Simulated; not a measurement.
# TaRe: single points about a listed cell, part 2 of 2

How do energy, forces, pressure and gap of TaRe change under moves of single atoms, random distortions, further strains and shifts, distortions that keep the symmetry? Each case is one self-consistent run.

DFT PBEsol, scalar-relativistic, plane waves, PAW. Earlier steps stand in the parts before.

**6. Random moves and strain, cell strained**

Against the listed cell: strain xx, yy, zz, yz, xz, xy = +3.8, +4.2, +4.7, -0.7, +1.0, +0.9 %; atoms moved by 0.25 Å root mean square, at most 0.25 Å.

Contents of input.yaml:

```yaml
crystal:
  lattice:
    - [1.636050775, -2.3706347061, 0.0326982267]
    - [1.6767548108, 2.3990175031, -0.0007715709]
    - [0.0444409339, -0.0324863227, 4.6507437293]
  atoms:
    - { symbol: Ta, position: [0.5700072981, 0.5131082031, 0.4623950297] }
    - { symbol: Re, position: [-0.0700072981, -0.0131082031, 0.0376049703] }
basis:
  ecutwfc: 420
kpoints:
  mp_grid: { grid: [14, 14, 8] }
hamiltonian:
  xc: pbesol
scf:
  occupations: { method: gaussian, width: 0.1 }
output:
  forces: true
  stress: true
  eigenvalues: true
  write_density: true
  write_potential: true
  elf: true
  volumetric_format: npy
```

The run is started by

```sh
$ dft run input.yaml --threads 1 --pin off --max-ram 1331MiB --backend cpu --events-out ev --progress --plain --runs-dir out
```

What it wrote:

```text
Warning: RAYON_NUM_THREADS=1 ignored (pool sized by the plan → 1); use --threads N
Engine: dft, x86_64-unknown-linux-gnu
Pseudopotentials: kind: paw
Pseudopotential: Ta, paw, valence charge 13, recommended cutoff 420 eV (normal), Ta.paw
Pseudopotential: Re, paw, valence charge 15, recommended cutoff 420 eV (normal), Re.paw
Functional definition: PBEsol
  exchange = pbesol_x
  correlation = pbesol_c
Crystal: 2 atoms, lattice volume = 36.735 Å³
Basis set: ecut = 420 eV, 717 PW (Γ), exchange–correlation on 40×40×64 points (8 copies of the dense FFT grid, shifted against one another)
Bands: 18, of which v1, the nominal top of the filled ones, is band 14 counted from 1 (13 counted from 0)
Symmetry: 1 space group operations
Space group: P1 (ITA 1), of the structure as read, at distance tolerance 3.3e-5 Å
k-points: 788 of 1568 (time reversal used)
Non-local potential: Ta, projectors of the file, l = 0: 3, l = 1: 2, l = 2: 2, l = 3: 1
Non-local potential: Re, projectors of the file, l = 0: 3, l = 1: 2, l = 2: 2, l = 3: 1
PAW form: soft (Blöchl's): semilocal exchange-correlation on the pseudo side does not see the compensation charge
PAW frozen core: Ta, regenerated for the run's functional, and the local potential with it (the file was generated under x = pbe(κ = 0.804, μ = 0.2195149727645171), c = pbe(β = 0.06672455060314922))
PAW frozen core: Re, regenerated for the run's functional, and the local potential with it (the file was generated under x = pbe(κ = 0.804, μ = 0.2195149727645171), c = pbe(β = 0.06672455060314922))
PAW one-centre angular grid: Ta, 590 points (default); XC on 64 Gauss nodes
PAW one-centre angular grid: Re, 590 points (default); XC on 64 Gauss nodes
Initial density: superposition of atomic densities (neutral atoms: chi_scale 0, normalization atom), corrected by the library's trained network
Initial wavefunctions: pseudopotential atomic-orbital guess
Functional: x = pbesol(κ = 0.804, μ = 0.12345679012345678), c = pbesol(β = 0.046)
SCF iter   1: F=—  HF=-20542.777905 eV  |F-HF|=—  |Δ(HF+E_count)|=         —  Δρ=5.54e-3  dr2=4.97e-3  ethr=1.77e-3  ⟨swp⟩=5.1  Hψ=62683  notcnv=0
preconditioner: auto → none  [metal: Δε(μ)=0.003 eV  Ē_g=5.020 eV  σ=0.100 eV  W_gap=0.02  n_scr=6 (ndim 8)  ℏωp=21.2 eV  f_vac=0.000  D(μ)=1.60/eV (n_scr^D=18)  sad-step TF]
SCF iter   2: F=—  HF=-20542.778078 eV  |F-HF|=—  |Δ(HF+E_count)|=   1.73e-4  Δρ=3.17e-3  dr2=1.91e-3  ethr=1.77e-5  ⟨swp⟩=1.5  Hψ=22052  notcnv=0
SCF iter   3: F=—  HF=-20542.777918 eV  |F-HF|=—  |Δ(HF+E_count)|=   1.60e-4  Δρ=5.02e-4  dr2=2.96e-4  ethr=6.81e-6  ⟨swp⟩=2.0  Hψ=18890  notcnv=0
SCF iter   4: F=—  HF=-20542.777846 eV  |F-HF|=—  |Δ(HF+E_count)|=   7.20e-5  Δρ=1.65e-4  dr2=1.53e-5  ethr=1.06e-6  ⟨swp⟩=2.0  Hψ=20272  notcnv=0
SCF iter   5: F=—  HF=-20542.777856 eV  |F-HF|=—  |Δ(HF+E_count)|=   9.16e-6  Δρ=4.97e-5  dr2=4.65e-7  ethr=5.46e-8  ⟨swp⟩=2.0  Hψ=19090  notcnv=0
SCF iter   6: F=-20542.777856 eV  HF=-20542.777856 eV  |F-HF|=4.39e-9  |Δ(HF+E_count)|=   1.16e-8  Δρ=1.04e-5  dr2=2.11e-8  ethr=3.57e-10  ⟨swp⟩=9.2  Hψ=94447  notcnv=0
SCF 1 converged in 6 iterations: F = -20542.777856 eV  dr2 = 2.11e-8
SCF converged after 6 iterations
Free energy (F): -20542.777856 eV
Harris-Foulkes:  -20542.777856 eV  (|F-HF|=4.39e-9)
Internal energy: -20542.769855 eV  (E = F + TS)
E sigma→0 (E₀):  -20542.773855 eV
Entropy (-TS):   -0.008000 eV (-4.000 meV/atom)
Fermi energy:    18.584936 eV
--- Per-component energies (eV) ---
  E_band       = -265.240049
  E_kinetic    = 900.999587
  E_local      = -1640.742250  (includes V_loc(G=0)·N_el)
  E_nonlocal   = 70.213355
  E_hartree    = 584.498309
  E_xc         = -615.157219
  E_vxc        = -503.901696  (∫ρ·V_xc dr)
  E_paw        = -16803.710906  (= ΣΔE_a)
  E_vpaw       = -260.803117  (= ΣTr[D̂ρ^β])
  E_aug_tail   = 0.000063  (compensation charges beyond the density's cutoff)
  E_ewald      = -3039.317702
  E_core_change = 0.446908  (= ΣΔE_core)
  E_smearing   = -0.008000  (= −TS)
  E_closure    = -0.000000  (closes the sum)
  Σ components = -20542.777856   (vs F -20542.777856, Δ=0.00e0)
--- Forces (eV/Å), atoms counted from 1 ---
  atom   1  Ta    -1.54572196     1.16271533     2.82894602
  atom   2  Re     1.54572365    -1.16271592    -2.82902219
  max |Σ_I F_I| component: 7.62e-5 eV/Å
--- Stress (GPa, compression-positive) ---
      -15.612835       0.328633      -7.302860
        0.328640     -18.070990       5.387300
       -7.302868       5.387315      -9.912620
  P = ⅓ Tr σ = -14.5321 GPa (-145.321 kbar)
--- Band table (eV; the first three rows and the last of 788) ---
  k-point 0: bands = ["-61.3728", "-49.0850", "-23.2586", "-23.1159", "-22.9970", "-15.6266", "-15.2962", "-15.1606", "10.0392", "13.2880", "15.5591", "16.7168", "17.8587", "18.1079", "19.1555", "19.5626", "20.5577", "21.8529"]
  k-point 1: bands = ["-61.3728", "-49.0851", "-23.2560", "-23.1159", "-22.9970", "-15.6330", "-15.2965", "-15.1606", "10.1946", "13.2767", "15.5701", "16.7142", "17.7753", "18.1038", "18.8375", "19.5487", "20.4732", "21.8128"]
  k-point 2: bands = ["-61.3727", "-49.0852", "-23.2497", "-23.1161", "-22.9969", "-15.6486", "-15.2971", "-15.1605", "10.6360", "13.1999", "15.6048", "16.5530", "17.4474", "18.0901", "18.5465", "19.5083", "20.2086", "21.7826"]
  k-point 787: bands = ["-61.3350", "-49.0009", "-23.4820", "-23.3184", "-23.1509", "-16.0519", "-15.6382", "-15.5193", "14.0355", "14.4417", "15.0494", "16.2559", "17.0664", "18.2954", "20.6304", "20.9417", "21.6741", "23.3173"]
```

Wall time 52 s (1 thread of an x86-64 CPU, shared host); peak memory 0.82 GiB.

Density in a lattice plane of the grid's cell (edges 2.88 and 4.65 Å, at 0.513 of the third edge), which holds Ta.

Ten even steps from ' ' (0.14 e/Å³) to '@' (4.36 e/Å³):
```
                            
                            
                            
                            
                            
                            
            ..::::::..      
          ::==****++==::    
        ::==##@@@@@@##==..  
      ..--**@@@@@@@@@@**::  
      ..--##@@@@%%@@@@##--..
        ::++%%@@@@@@%%++::  
        ..--++##%%##**--..  
          ..::--==--::..    
              ........      
                            
                            
                            
                            
                            
```
Columns run along the first of these edges and rows up along the second, over one cell in 14 and 20 even steps from the bottom left corner. Atoms in the plane (fractional): Ta at (0.57, 0.46).

ELF in the same plane.

Ten even steps from '0' (0.09) to '9' (0.72):
```
44333343333344
43333333334444
44333333444554
44332222334455
54321000112344
44310001111123
34210145653112
34212589997411
23225898789841
23237983138962
23237972028972
23225996469952
34312689998621
45311246764212
55431112222234
55543333334455
55445555555555
44445555544444
44344554433344
44334444333344
```
Columns run along the first of these edges and rows up along the second, over one cell in 14 and 20 even steps from the bottom left corner. Atoms in the plane (fractional): Ta at (0.57, 0.46).

Both are smooth fields of the valence electrons: close to the nuclei they are not physical.

The highest ELF values outside the cores: 0.55 between the atoms, 1.6 Å from Re.

**7. A distortion of lower symmetry**

What differs from the listed cell: strain xx, yy, zz, yz, xz, xy = +4.5, +5.4, +3.5, +0.0, +0.0, +0.0 %; atoms moved by 0.15 Å root mean square, at most 0.15 Å.

Contents of input.yaml:

```yaml
crystal:
  lattice:
    - [1.6680240956, -2.41335098, 0.0]
    - [1.6680240956, 2.41335098, 0.0]
    - [0.0, 0.0, 4.5975923724]
  atoms:
    - { symbol: Ta, position: [0.4530173154, 0.4530173154, 0.5] }
    - { symbol: Re, position: [0.0469826846, 0.0469826846, 0.0] }
basis:
  ecutwfc: 420
kpoints:
  mp_grid: { grid: [16, 16, 10] }
hamiltonian:
  xc: pbesol
scf:
  occupations: { method: gaussian, width: 0.1 }
output:
  forces: true
  stress: true
  eigenvalues: true
```

The run is started by

```sh
$ dft run input.yaml --threads 1 --pin off --max-ram 1331MiB --backend cpu --events-out ev --progress --plain --runs-dir out
```

What it wrote, shortened:

```text
Warning: RAYON_NUM_THREADS=1 ignored (pool sized by the plan → 1); use --threads N
[...]
[... 4 set-up lines as earlier in the session ...]
[...]
Crystal: 2 atoms, lattice volume = 37.015 Å³
Basis set: ecut = 420 eV, 715 PW (Γ), exchange–correlation on 40×40×64 points (8 copies of the dense FFT grid, shifted against one another)
Bands: 18, of which v1, the nominal top of the filled ones, is band 14 counted from 1 (13 counted from 0)
[... 1 set-up line as earlier in the session ...]
Space group: Amm2 (ITA 38), of the structure as read, at distance tolerance 3.3e-5 Å
k-points: 438 of 2560 (time reversal used)
[...]
SCF iter   1: F=—  HF=-20543.356114 eV  |F-HF|=—  |Δ(HF+E_count)|=         —  Δρ=1.08e-2  dr2=1.25e-1  ethr=1.77e-3  ⟨swp⟩=4.9  Hψ=34096  notcnv=0
[...]
SCF iter   6: F=-20543.343579 eV  HF=-20543.343579 eV  |F-HF|=1.67e-8  |Δ(HF+E_count)|=   1.75e-7  Δρ=1.08e-5  dr2=3.35e-8  ethr=3.57e-10  ⟨swp⟩=6.2  Hψ=35742  notcnv=0
[...]
SCF converged after 6 iterations
Free energy (F): -20543.343579 eV
[...]
E sigma→0 (E₀):  -20543.340949 eV
Entropy (-TS):   -0.005261 eV (-2.630 meV/atom)
Fermi energy:    18.428570 eV
[...]
--- Forces (eV/Å), atoms counted from 1 ---
  atom   1  Ta     1.41646951    -0.00000000     0.00000000
  atom   2  Re    -1.41650053     0.00000000     0.00000000
[...]
--- Stress (GPa, compression-positive) ---
      -26.759960       0.000000       0.000000
        0.000000     -31.561377       0.000000
        0.000000       0.000000     -26.318507
  P = ⅓ Tr σ = -28.2133 GPa (-282.133 kbar)
--- Band table (eV; the first three rows and the last of 438) ---
  k-point 0: bands = ["-61.7091", "-49.3213", "-23.4817", "-23.4197", "-23.3480", "-15.8230", "-15.5238", "-15.3943", "9.8861", "13.4432", "15.6695", "17.2995", "17.3916", "18.0850", "19.3196", "19.3816", "19.4183", "21.3154"]
[...]
```

Run time: 21 s. Hardware: 1 thread of an x86-64 CPU, shared host; peak memory 0.63 GiB.

Sizes of the forces (eV/Å): Ta1 1.42, Re2 1.42.

**8. A change within a subgroup**

Against the listed cell: strain xx, yy, zz, yz, xz, xy = +1.2, +1.7, +0.0, +0.0, +0.0, +0.0 %; atoms moved by 0.25 Å root mean square, at most 0.25 Å.

Contents of input.yaml:

```yaml
crystal:
  lattice:
    - [1.6147544704, -2.3292873021, 0.0]
    - [1.6147544704, 2.3292873021, 0.0]
    - [0.0, 0.0, 4.4418713401]
  atoms:
    - { symbol: Ta, position: [0.5, 0.5, 0.4437455566] }
    - { symbol: Re, position: [0.0, 0.0, 0.0562544434] }
basis:
  ecutwfc: 420
kpoints:
  mp_grid: { grid: [16, 16, 10] }
hamiltonian:
  xc: pbesol
scf:
  occupations: { method: gaussian, width: 0.1 }
output:
  forces: true
  stress: true
  eigenvalues: true
  populations: true
```

The run is started by

```sh
$ dft run input.yaml --threads 1 --pin off --max-ram 1331MiB --backend cpu --events-out ev --progress --plain --runs-dir out
```

What it wrote, shortened:

```text
Warning: RAYON_NUM_THREADS=1 ignored (pool sized by the plan → 1); use --threads N
[...]
[... 4 set-up lines as earlier in the session ...]
[...]
Crystal: 2 atoms, lattice volume = 33.414 Å³
Basis set: ecut = 420 eV, 641 PW (Γ), exchange–correlation on 40×40×60 points (8 copies of the dense FFT grid, shifted against one another)
Bands: 18, of which v1, the nominal top of the filled ones, is band 14 counted from 1 (13 counted from 0)
[... 1 set-up line as earlier in the session ...]
Space group: Cmm2 (ITA 35), of the structure as read, at distance tolerance 3.2e-5 Å
k-points: 438 of 2560 (time reversal used)
[...]
SCF converged after 7 iterations
Free energy (F): -20542.512447 eV
[...]
E sigma→0 (E₀):  -20542.509003 eV
Entropy (-TS):   -0.006888 eV (-3.444 meV/atom)
Fermi energy:    20.843244 eV
[...]
--- Forces (eV/Å), atoms counted from 1 ---
  atom   1  Ta     0.00000000     0.00000000     6.86281210
  atom   2  Re    -0.00000000    -0.00000000    -6.86290236
[...]
--- Stress (GPa, compression-positive) ---
       20.535599       0.000000       0.000000
        0.000000      14.307911       0.000000
        0.000000       0.000000      29.477497
  P = ⅓ Tr σ = 21.4403 GPa (214.403 kbar)
--- Band table (eV; the first three rows and the last of 438) ---
  k-point 0: bands = ["-59.0559", "-46.6381", "-21.1282", "-20.8740", "-20.6579", "-13.2777", "-12.8664", "-12.6995", "11.7788", "14.6188", "16.7062", "18.7389", "18.7880", "20.9264", "21.7012", "21.8594", "23.4284", "24.3572"]
[...]
--- Löwdin populations: 2 sites ---
  site symbol       q [e]
     0     Ta     12.9255
     1     Re     14.8379
  spilling = 0.008449 (of n_electrons = 28.000000)
```

It took 27 s on 1 thread of an x86-64 CPU, shared host; peak memory 0.59 GiB.

Per atom:

```tsv
atom	Löwdin electrons
Ta1	12.93
Re2	14.84
```

The Löwdin counts miss 0.24 of the 28 electrons, which the atomic orbitals do not span, so they are no charges.

Sizes of the forces (eV/Å): Ta1 6.86, Re2 6.86.

**9. Summary of results**

This closing draws on all 2 parts.

```
step                                    case  energy (meV/atom)  pressure (GPa)  largest force (eV/Å)  gap on the mesh (eV)
   2                 a single atom displaced               +0.0             1.7                  2.74                  0.00
   4    a distortion that keeps the symmetry            -195.6*           -14.8                  0.00                  0.00
   6  random moves and strain, cell strained             +430.6           -14.5                  3.43                  0.00
   7          a distortion of lower symmetry            +147.1*           -28.2                  1.42                  0.00
   8              a change within a subgroup            +563.1*            21.4                  6.86                  0.00
```

Energies are counted from step 2, with the smearing taken to zero; a star marks another k mesh, which can shift energies by itself, so starred rows don't rank against the others. A gap of 0.00 means none on the mesh at this level.

What this shows: Among the distorted cells of the listed formula and level the largest force, 6.86 eV/Å, comes in step 8, shared by 2 atoms. The distorted cells of the listed formula and level show no gap on the mesh. The runs treat Re, Ta without spin-orbit coupling.
